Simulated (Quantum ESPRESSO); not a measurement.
# MoRu (P-6m2) in Quantum ESPRESSO: a series of runs

Runs on MoRu. Level: PBEsol. Tasks: single point, equation of state.

Program: Quantum ESPRESSO 7.5. These are calculated values, not measurements. Logs are shortened: lines on timing, memory, paths and dates and some standing lists are left out, and cuts for length are marked.

**1. The structure**

The structure is hexagonal, space group P-6m2 (No. 187). The conventional cell has a = 2.777 Å, b = 2.777 Å, c = 4.464 Å, α = 90.00°, β = 90.00°, γ = 120.00°. Around Ru (site symmetry -6m2) lie 6 Mo at 2.75 Å and 6 Ru at 2.78 Å. Mo (site symmetry -6m2) is surrounded by 6 Ru at 2.75 Å and 6 Mo at 2.78 Å.

The cell comes from a database or a generator and needn't be the stable form of this composition.

**2. Single point, PBEsol, 14.02 Å³/atom**

Contents of pw.in:

```
&CONTROL
  calculation = 'scf'
  prefix = 'pwscf'
  outdir = './tmp'
  pseudo_dir = './pseudo'
  tstress = .true.
  disk_io = 'nowf'
/
&SYSTEM
  ibrav = 0
  nat = 2
  ntyp = 2
  ecutwfc = 45
  ecutrho = 360
  nbnd = 22
  occupations = 'smearing'
  smearing = 'fd'
  degauss = 0.00367493
/
&ELECTRONS
  conv_thr = 4d-10
  electron_maxstep = 120
  mixing_beta = 0.5
/
ATOMIC_SPECIES
Ru   101.0700 ru_pbesol_v1.2.uspp.F.UPF
Mo    95.9500 mo_pbesol_v1.uspp.F.UPF
CELL_PARAMETERS angstrom
   2.7207169523    0.0000000000    0.0000000000
  -1.3603584762    2.3562099972    0.0000000000
   0.0000000000    0.0000000000    4.3725853706
ATOMIC_POSITIONS crystal
Ru     0.3333333333    0.6666666667    0.5000000000
Mo     0.6666666667    0.3333333333    0.0000000000
K_POINTS automatic
11 11 6 0 0 0
```

Potentials or basis: GBRV 1.5 PBEsol.

On the command line:

```
> OMP_NUM_THREADS=1 mpirun -n 2 pw.x -nk 2 -in pw.in > pw.out
```

pw.out:

```text
This program is part of the open-source Quantum ESPRESSO suite
     for quantum simulation of materials; please cite
[... 13 lines left out ...]
     --------------------
     sticks:   dense  smooth     PW     G-vecs:    dense   smooth      PW
     Sum         649     313    109                21793     7631    1387

     Using Slab Decomposition

     bravais-lattice index     =            0
     lattice parameter (alat)  =       5.1414  a.u.
     unit-cell volume          =     189.1613 (a.u.)^3
     number of atoms/cell      =            2
     number of atomic types    =            2
     number of electrons       =        30.00
     number of Kohn-Sham states=           22
     kinetic-energy cutoff     =      45.0000  Ry
     charge density cutoff     =     360.0000  Ry
     scf convergence threshold =      4.0E-10
     mixing beta               =       0.5000
     number of iterations used =            8  plain     mixing
     Exchange-correlation= SLA  PW   PSX  PSC
                           (   1   4  10   8   0   0   0)

     celldm(1)=   5.141410  celldm(2)=   0.000000  celldm(3)=   0.000000
     celldm(4)=   0.000000  celldm(5)=   0.000000  celldm(6)=   0.000000

     crystal axes: (cart. coord. in units of alat)
               a(1) = (   1.000000   0.000000   0.000000 )
               a(2) = (  -0.500000   0.866025   0.000000 )
               a(3) = (   0.000000   0.000000   1.607145 )

     reciprocal axes: (cart. coord. in units 2 pi/alat)
               b(1) = (  1.000000  0.577350 -0.000000 )
               b(2) = (  0.000000  1.154701  0.000000 )
               b(3) = (  0.000000 -0.000000  0.622222 )

     PseudoPot. # 1 for Ru read from file:
     ru_pbesol_v1.2.uspp.F.UPF
     Pseudo is Ultrasoft + core correction, Zval = 16.0
     Generated by new atomic code, or converted to UPF format
     Using radial grid of  967 points,  6 beta functions with:
                l(1) =   0
                l(2) =   0
                l(3) =   1
                l(4) =   1
                l(5) =   2
                l(6) =   2
     Q(r) pseudized with  8 coefficients,  rinner =    1.300   1.300   1.300
                                                       1.300   1.300

     PseudoPot. # 2 for Mo read from file:
     mo_pbesol_v1.uspp.F.UPF
     Pseudo is Ultrasoft + core correction, Zval = 14.0
     Generated by new atomic code, or converted to UPF format
     Using radial grid of  889 points,  6 beta functions with:
                l(1) =   0
                l(2) =   0
                l(3) =   1
                l(4) =   1
                l(5) =   2
                l(6) =   2
     Q(r) pseudized with  6 coefficients,  rinner =    1.000   1.000   1.000
                                                       1.000   1.000

     atomic species   valence    mass     pseudopotential
     Ru               16.00   101.07000     Ru( 1.00)
     Mo               14.00    95.95000     Mo( 1.00)

     12 Sym. Ops. (no inversion) found

   Cartesian axes

     site n.     atom                  positions (alat units)
         1        Ru     tau(   1) = (  -0.0000000   0.5773503   0.8035723  )
         2        Mo     tau(   2) = (   0.5000000   0.2886751   0.0000000  )

     number of k points=    64  Fermi-Dirac smearing, width (Ry)=  0.0037
                       cart. coord. in units 2pi/alat
        k(    1) = (   0.0000000   0.0000000   0.0000000), wk =   0.0027548
        k(    2) = (   0.0000000   0.0000000   0.1037036), wk =   0.0055096
        k(    3) = (   0.0000000   0.0000000   0.2074072), wk =   0.0055096
        k(    4) = (   0.0000000   0.0000000  -0.3111108), wk =   0.0027548
        k(    5) = (   0.0000000   0.1049728   0.0000000), wk =   0.0165289
        k(    6) = (   0.0000000   0.1049728   0.1037036), wk =   0.0330579
[... 56 lines left out ...]
        k(   63) = (   0.2727273   0.5773503   0.2074072), wk =   0.0330579
        k(   64) = (   0.2727273   0.5773503  -0.3111108), wk =   0.0165289

     Dense  grid:    21793 G-vectors     FFT dimensions: (  32,  32,  50)

     Smooth grid:     7631 G-vectors     FFT dimensions: (  24,  24,  36)

     Check: negative core charge=   -0.000001

     Initial potential from superposition of free atoms

     starting charge      28.9990, renormalised to      30.0000

     negative rho (up, down):  7.239E-02 0.000E+00
     Starting wfcs are   26 randomized atomic wfcs

     Self-consistent Calculation

     iteration #  1     ecut=    45.00 Ry     beta= 0.50
     Davidson diagonalization with overlap
     ethr =  1.00E-02,  avg # of iterations =  3.9

     negative rho (up, down):  7.230E-02 0.000E+00

     total energy              =    -333.43396167 Ry
     estimated scf accuracy    <       0.69133147 Ry

     iteration #  2     ecut=    45.00 Ry     beta= 0.50
     Davidson diagonalization with overlap
     ethr =  2.30E-03,  avg # of iterations =  2.0

     negative rho (up, down):  7.260E-02 0.000E+00

     total energy              =    -333.53124323 Ry
     estimated scf accuracy    <       0.08233486 Ry
[... 55 lines left out ...]
     iteration #  9     ecut=    45.00 Ry     beta= 0.50
     Davidson diagonalization with overlap
     ethr =  2.17E-10,  avg # of iterations =  2.2

     negative rho (up, down):  7.309E-02 0.000E+00

     total energy              =    -333.57642046 Ry
     estimated scf accuracy    <       0.00000002 Ry

     iteration # 10     ecut=    45.00 Ry     beta= 0.50
     Davidson diagonalization with overlap
     ethr =  5.77E-11,  avg # of iterations =  1.4

     negative rho (up, down):  7.309E-02 0.000E+00

     End of self-consistent calculation

          k = 0.0000 0.0000 0.0000 (   989 PWs)   bands (ev):

   -49.4460 -37.5979 -19.5044 -19.0975 -19.0975 -11.7147 -10.9090 -10.9090
    15.6263  17.4946  21.0563  21.0563  21.5150  22.6358  22.6358  22.6626
    22.6626  24.7943  26.1667  26.1667  34.5005  37.0573

          k = 0.0000 0.0000 0.1037 (   983 PWs)   bands (ev):

   -49.4459 -37.5990 -19.4910 -19.0973 -19.0973 -11.7400 -10.9094 -10.9094
    15.9362  17.5932  20.9735  20.9735  21.3451  22.1828  22.1828  23.2735
    23.2735  23.9599  26.1872  26.1872  35.5504  36.6461

          k = 0.0000 0.0000 0.2074 (   984 PWs)   bands (ev):

   -49.4456 -37.6013 -19.4639 -19.0969 -19.0969 -11.7908 -10.9105 -10.9105
    16.7324  17.7929  20.8699  20.8699  20.9700  21.7952  21.7952  22.3737
    24.0180  24.0180  26.1137  26.1137  36.2269  37.5785
[... 355 lines left out ...]
          k = 0.2727 0.5774 0.2074 (   966 PWs)   bands (ev):

   -49.3332 -37.3345 -19.6675 -19.5267 -19.3521 -12.0289 -11.7584 -11.5269
    18.5672  19.2296  19.5162  19.6854  20.8789  21.6982  23.0479  23.8870
    25.3388  26.3414  31.1663  32.1149  34.2059  35.8379

          k = 0.2727 0.5774-0.3111 (   970 PWs)   bands (ev):

   -49.3332 -37.3343 -19.6699 -19.5275 -19.3558 -12.0251 -11.7561 -11.5187
    18.8236  18.8577  19.6427  19.8779  20.8299  21.6625  22.9637  23.3791
    25.3554  26.4675  31.2038  32.8933  34.6657  35.4959

     the Fermi energy is    23.0085 ev

!    total energy              =    -333.57642046 Ry
     estimated scf accuracy    <          3.3E-10 Ry
     smearing contrib. (-TS)   =      -0.00139058 Ry
     internal energy E=F+TS    =    -333.57502988 Ry

     The total energy is F=E-TS. E is the sum of the following terms:
     one-electron contribution =     -48.58976761 Ry
     hartree contribution      =      45.86948850 Ry
     xc contribution           =     -45.11295508 Ry
     ewald contribution        =    -285.74179570 Ry

     convergence has been achieved in  10 iterations

     Computing stress (Cartesian axis) and pressure

     negative rho (up, down):  7.309E-02 0.000E+00
          total   stress  (Ry/bohr**3)                   (kbar)     P=       58.99
   0.00045654   0.00000000   0.00000000           67.16        0.00        0.00
   0.00000000   0.00045654   0.00000000            0.00       67.16        0.00
   0.00000000   0.00000000   0.00028988            0.00        0.00       42.64

=------------------------------------------------------------------------------=
   JOB DONE.
=------------------------------------------------------------------------------=
```

Wall time 8.2 s (2 MPI ranks of Intel Xeon 6975P-C (Granite Rapids), shared host); peak memory 0.2 GiB.

Results:

```
Free energy            : -4538.5384 eV
Pressure               : 5.9 GPa
Band gap on the k mesh : none (metal or under the smearing width)
```

**3. Single point, PBEsol, 14.31 Å³/atom**

pw.in, as its differences from that of step 2:

```diff
@@ -28,5 +28,5 @@
 CELL_PARAMETERS angstrom
-   2.7207169523    0.0000000000    0.0000000000
-  -1.3603584762    2.3562099972    0.0000000000
-   0.0000000000    0.0000000000    4.3725853706
+   2.7398775621    0.0000000000    0.0000000000
+  -1.3699387811    2.3728035721    0.0000000000
+   0.0000000000    0.0000000000    4.4033792399
 ATOMIC_POSITIONS crystal
```

Potentials or basis: GBRV 1.5 PBEsol.

On the command line:

```
> OMP_NUM_THREADS=1 mpirun -n 2 pw.x -nk 2 -in pw.in > pw.out
```

Wall time 9 s (2 MPI ranks of Intel Xeon 6975P-C (Granite Rapids), shared host); peak memory 0.2 GiB.

It converged, with:

```
Free energy            : -4538.5490 eV
Pressure               : -0.7 GPa
Band gap on the k mesh : none (metal or under the smearing width)
```

**4. Single point, PBEsol, 14.61 Å³/atom**

pw.in, as its differences from that of step 3:

```diff
@@ -28,5 +28,5 @@
 CELL_PARAMETERS angstrom
-   2.7398775621    0.0000000000    0.0000000000
-  -1.3699387811    2.3728035721    0.0000000000
-   0.0000000000    0.0000000000    4.4033792399
+   2.7587738666    0.0000000000    0.0000000000
+  -1.3793869333    2.3891682518    0.0000000000
+   0.0000000000    0.0000000000    4.4337483322
 ATOMIC_POSITIONS crystal
```

On the command line:

```
> OMP_NUM_THREADS=1 mpirun -n 2 pw.x -nk 2 -in pw.in > pw.out
```

It took 8.2 s on 2 MPI ranks of Intel Xeon 6975P-C (Granite Rapids), shared host; peak memory 0.2 GiB.

The run converged. Its results:

```yaml
Free_energy: -4538.5361 eV
Pressure: -6.6 GPa
Band_gap_on_the_k_mesh: none (metal or under the smearing width)
```

**5. Single point, PBEsol, 14.91 Å³/atom**

pw.in, as its differences from that of step 4:

```diff
@@ -28,5 +28,5 @@
 CELL_PARAMETERS angstrom
-   2.7587738666    0.0000000000    0.0000000000
-  -1.3793869333    2.3891682518    0.0000000000
-   0.0000000000    0.0000000000    4.4337483322
+   2.7774147960    0.0000000000    0.0000000000
+  -1.3887073980    2.4053117702    0.0000000000
+   0.0000000000    0.0000000000    4.4637070000
 ATOMIC_POSITIONS crystal
```

On the command line:

```
> OMP_NUM_THREADS=1 mpirun -n 2 pw.x -nk 2 -in pw.in > pw.out
```

Wall time 9.9 s (2 MPI ranks of Intel Xeon 6975P-C (Granite Rapids), shared host); peak memory 0.2 GiB.

Results (log left out):

```yaml
Free_energy: -4538.5025 eV
Pressure: -11.9 GPa
Band_gap_on_the_k_mesh: none (metal or under the smearing width)
```

**6. Single point, PBEsol, 15.21 Å³/atom**

pw.in, as its differences from that of step 5:

```diff
@@ -28,5 +28,5 @@
 CELL_PARAMETERS angstrom
-   2.7774147960    0.0000000000    0.0000000000
-  -1.3887073980    2.4053117702    0.0000000000
-   0.0000000000    0.0000000000    4.4637070000
+   2.7958088075    0.0000000000    0.0000000000
+  -1.3979044038    2.4212414515    0.0000000000
+   0.0000000000    0.0000000000    4.4932688350
 ATOMIC_POSITIONS crystal
```

Potentials or basis: GBRV 1.5 PBEsol.

On the command line:

```
> OMP_NUM_THREADS=1 mpirun -n 2 pw.x -nk 2 -in pw.in > pw.out
```

It took 9.8 s on 2 MPI ranks of Intel Xeon 6975P-C (Granite Rapids), shared host; peak memory 0.2 GiB.

The run converged. Its results:

```
Free energy            : -4538.4502 eV
Pressure               : -16.6 GPa
Band gap on the k mesh : none (metal or under the smearing width)
```

**7. Single point, PBEsol, 15.51 Å³/atom**

pw.in, as its differences from that of step 6:

```diff
@@ -28,5 +28,5 @@
 CELL_PARAMETERS angstrom
-   2.7958088075    0.0000000000    0.0000000000
-  -1.3979044038    2.4212414515    0.0000000000
-   0.0000000000    0.0000000000    4.4932688350
+   2.8139639189    0.0000000000    0.0000000000
+  -1.4069819594    2.4369642391    0.0000000000
+   0.0000000000    0.0000000000    4.5224467229
 ATOMIC_POSITIONS crystal
```

On the command line:

```
> OMP_NUM_THREADS=1 mpirun -n 2 pw.x -nk 2 -in pw.in > pw.out
```

It took 9.7 s on 2 MPI ranks of Intel Xeon 6975P-C (Granite Rapids), shared host; peak memory 0.2 GiB.

It converged, with:

- Free energy: -4538.3813 eV
- Pressure: -20.8 GPa
- Band gap on the k mesh: none (metal or under the smearing width)

**8. Single point, PBEsol, 15.80 Å³/atom**

pw.in, as its differences from that of step 7:

```diff
@@ -28,5 +28,5 @@
 CELL_PARAMETERS angstrom
-   2.8139639189    0.0000000000    0.0000000000
-  -1.4069819594    2.4369642391    0.0000000000
-   0.0000000000    0.0000000000    4.5224467229
+   2.8318877392    0.0000000000    0.0000000000
+  -1.4159438696    2.4524867228    0.0000000000
+   0.0000000000    0.0000000000    4.5512528927
 ATOMIC_POSITIONS crystal
```

On the command line:

```
> OMP_NUM_THREADS=1 mpirun -n 2 pw.x -nk 2 -in pw.in > pw.out
```

Run time: 11 s. Hardware: 2 MPI ranks of Intel Xeon 6975P-C (Granite Rapids), shared host; peak memory 0.22 GiB.

It converged, with:

* Free energy: -4538.2977 eV
* Pressure: -24.6 GPa
* Band gap on the k mesh: none (metal or under the smearing width)

**9. Equation of state, PBEsol**

Potentials or basis: GBRV 1.5 PBEsol.

This step only gathers the single runs of the series.

What came out:

```
Equilibrium volume                        : 14.29 Å³/atom
Bulk modulus at fixed shape and positions : 303 GPa
Pressure derivative of the bulk modulus   : 4.5
```

Energy against volume, from the lowest point:
```csv
volume (Å³/atom),energy (meV/atom)
14.015,5.27
14.314,0.00
14.612,6.41
14.910,23.24
15.208,49.38
15.506,83.82
15.805,125.63
```

Caveat: the cell was scaled at fixed shape and fractional positions, which overstates the stiffness of a crystal with free parameters, most of all of layers and chains.
